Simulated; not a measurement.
Molecular dynamics of Li3Sc2P2C2O14, charge -1

Input file:

```yaml
accuracy: low
crystal:
  lattice:
    - [5.0228, 0.0, 0.0]
    - [0.0, 6.577452, 0.0]
    - [-0.143005, 0.0, 8.602678]
  atoms:
    - { symbol: Li, position: [0.224808, 0.997668, 0.781142] }
    - { symbol: Li, position: [0.224808, 0.502332, 0.781142] }
    - { symbol: Li, position: [0.775192, 0.002332, 0.218858] }
    - { symbol: Sc, position: [0.775015, 0.25, 0.64967] }
    - { symbol: Sc, position: [0.224985, 0.75, 0.35033] }
    - { symbol: P, position: [0.713636, 0.75, 0.579909] }
    - { symbol: P, position: [0.286364, 0.25, 0.420091] }
    - { symbol: C, position: [0.736925, 0.25, 0.947775] }
    - { symbol: C, position: [0.263075, 0.75, 0.052225] }
    - { symbol: O, position: [0.293579, 0.75, 0.905646] }
    - { symbol: O, position: [0.970091, 0.25, 0.882123] }
    - { symbol: O, position: [0.531781, 0.25, 0.84897] }
    - { symbol: O, position: [0.81812, 0.939673, 0.665554] }
    - { symbol: O, position: [0.81812, 0.560327, 0.665554] }
    - { symbol: O, position: [0.190971, 0.25, 0.593101] }
    - { symbol: O, position: [0.403063, 0.75, 0.572828] }
    - { symbol: O, position: [0.596937, 0.25, 0.427172] }
    - { symbol: O, position: [0.809029, 0.75, 0.406899] }
    - { symbol: O, position: [0.18188, 0.439673, 0.334446] }
    - { symbol: O, position: [0.18188, 0.060327, 0.334446] }
    - { symbol: O, position: [0.468219, 0.75, 0.15103] }
    - { symbol: O, position: [0.029909, 0.75, 0.117877] }
    - { symbol: O, position: [0.706421, 0.25, 0.094354] }
total_charge: -1
basis:
  ecutwfc: 420.0
kpoints:
  mp_grid: { grid: [2, 2, 1] }
hamiltonian:
  xc: pbe
scf:
  occupations: { method: fermi_dirac, width: 0.05 }
  lower_state_search: "off"
md:
  timestep: 1
  n_steps: 170
  ensemble: nvt_langevin
  temperature: 1200.0
  initial_velocities: maxwell_boltzmann
  seed: 938368
  friction: 0.005
```

Run as:

```bash
$ dft run input.yaml --threads 1 --pin off --max-ram 3072MiB --backend cpu --events-out ev --progress --plain --runs-dir out
```

It starts from an unrelaxed structure (largest force component 2.59 eV/Å).

Output, in part (step lines):

```
md step     0: t =     0.00 fs  T =  1147.8 K  F+E_penalty+E_count = -14856.62395121 eV  E_kin = 3.412464 eV  (11 SCF iters)
md step     1: t =     1.00 fs  T =  1147.2 K  F+E_penalty+E_count = -14856.62965185 eV  E_kin = 3.410553 eV  (9 SCF iters)
md step     2: t =     2.00 fs  T =  1105.4 K  F+E_penalty+E_count = -14856.52848264 eV  E_kin = 3.286336 eV  (9 SCF iters)
md step     3: t =     3.00 fs  T =  1080.6 K  F+E_penalty+E_count = -14856.32154610 eV  E_kin = 3.212624 eV  (9 SCF iters)
md step     4: t =     4.00 fs  T =   980.6 K  F+E_penalty+E_count = -14856.03550804 eV  E_kin = 2.915276 eV  (9 SCF iters)
md step     5: t =     5.00 fs  T =   878.8 K  F+E_penalty+E_count = -14855.72230558 eV  E_kin = 2.612706 eV  (7 SCF iters)
md step     6: t =     6.00 fs  T =   819.7 K  F+E_penalty+E_count = -14855.43940331 eV  E_kin = 2.437064 eV  (7 SCF iters)
md step     7: t =     7.00 fs  T =   770.7 K  F+E_penalty+E_count = -14855.24877306 eV  E_kin = 2.291246 eV  (7 SCF iters)
[... lines left out ...]
md step   170: t =   170.00 fs  T =   898.4 K  F+E_penalty+E_count = -14854.89140288 eV  E_kin = 2.670986 eV  (9 SCF iters)
```

The steps, from the saved trajectory:

| time (fs) | T (K) | potential energy less start (eV) |
| --- | --- | --- |
| 0.0 | 1148 | 0.000 |
| 5.0 | 879 | 0.902 |
| 10.0 | 800 | 1.356 |
| 15.0 | 844 | 1.403 |
| 20.0 | 788 | 1.608 |
| 25.0 | 750 | 1.579 |
| 30.0 | 694 | 1.786 |
| 35.0 | 741 | 1.613 |
| 40.0 | 798 | 1.646 |
| 45.0 | 772 | 1.712 |
| 50.0 | 704 | 1.932 |
| 55.0 | 750 | 1.847 |
| 60.0 | 824 | 1.695 |
| 65.0 | 839 | 1.501 |
| 70.0 | 673 | 1.958 |
| 75.0 | 835 | 1.463 |
| 80.0 | 910 | 1.166 |
| 85.0 | 859 | 1.222 |
| 90.0 | 797 | 1.723 |
| 95.0 | 771 | 1.512 |
| 100.0 | 924 | 1.144 |
| 105.0 | 875 | 1.271 |
| 110.0 | 553 | 2.185 |
| 115.0 | 548 | 2.174 |
| 120.0 | 696 | 1.566 |
| 125.0 | 651 | 1.786 |
| 130.0 | 557 | 2.186 |
| 135.0 | 638 | 1.916 |
| 140.0 | 831 | 1.474 |
| 145.0 | 765 | 1.548 |
| 150.0 | 773 | 1.732 |
| 155.0 | 916 | 1.460 |
| 160.0 | 836 | 1.808 |
| 165.0 | 817 | 2.011 |
| 170.0 | 898 | 1.733 |

The run went to its last step. The mean temperature of the second half is 37 % below the set value. A run of 0.17 ps of so small a system gives no equilibrium averages. Limits of this set-up: coarse k mesh, low accuracy level, charged cell in a uniform background, uncorrected.

Mean squared displacements from the first frame to the last, about the centre of mass: Li 1.61 Å², Sc 0.12 Å², P 0.02 Å², C 0.12 Å², O 0.12 Å².

Last frame:

```xyz
23
Lattice="5.0228 0.0000 0.0000 0.0000 6.5775 0.0000 -0.1430 0.0000 8.6027" Properties=species:S:1:pos:R:3
Li 1.139 7.286 7.193
Li -0.710 4.444 7.428
Li 3.885 -0.137 1.969
Sc 3.790 1.794 5.807
Sc 1.011 4.640 2.834
P 3.335 4.985 5.065
P 1.227 1.563 3.799
C 3.536 1.778 8.516
C 1.318 5.184 0.204
O 1.426 5.543 7.656
O 4.609 1.847 7.791
O 2.385 1.877 7.774
O 3.595 6.346 5.761
O 4.074 3.882 5.803
O 0.686 1.769 5.224
O 1.854 4.708 4.926
O 2.774 1.738 4.187
O 3.925 5.044 3.451
O 0.850 2.696 2.855
O 1.012 0.274 3.086
O 2.242 5.255 1.170
O 0.099 5.024 0.702
O 3.699 1.643 1.126
```

Time of the run: 12 min on 1 thread of Arm Neoverse V2, on a shared host, peak memory 0.63 GiB.
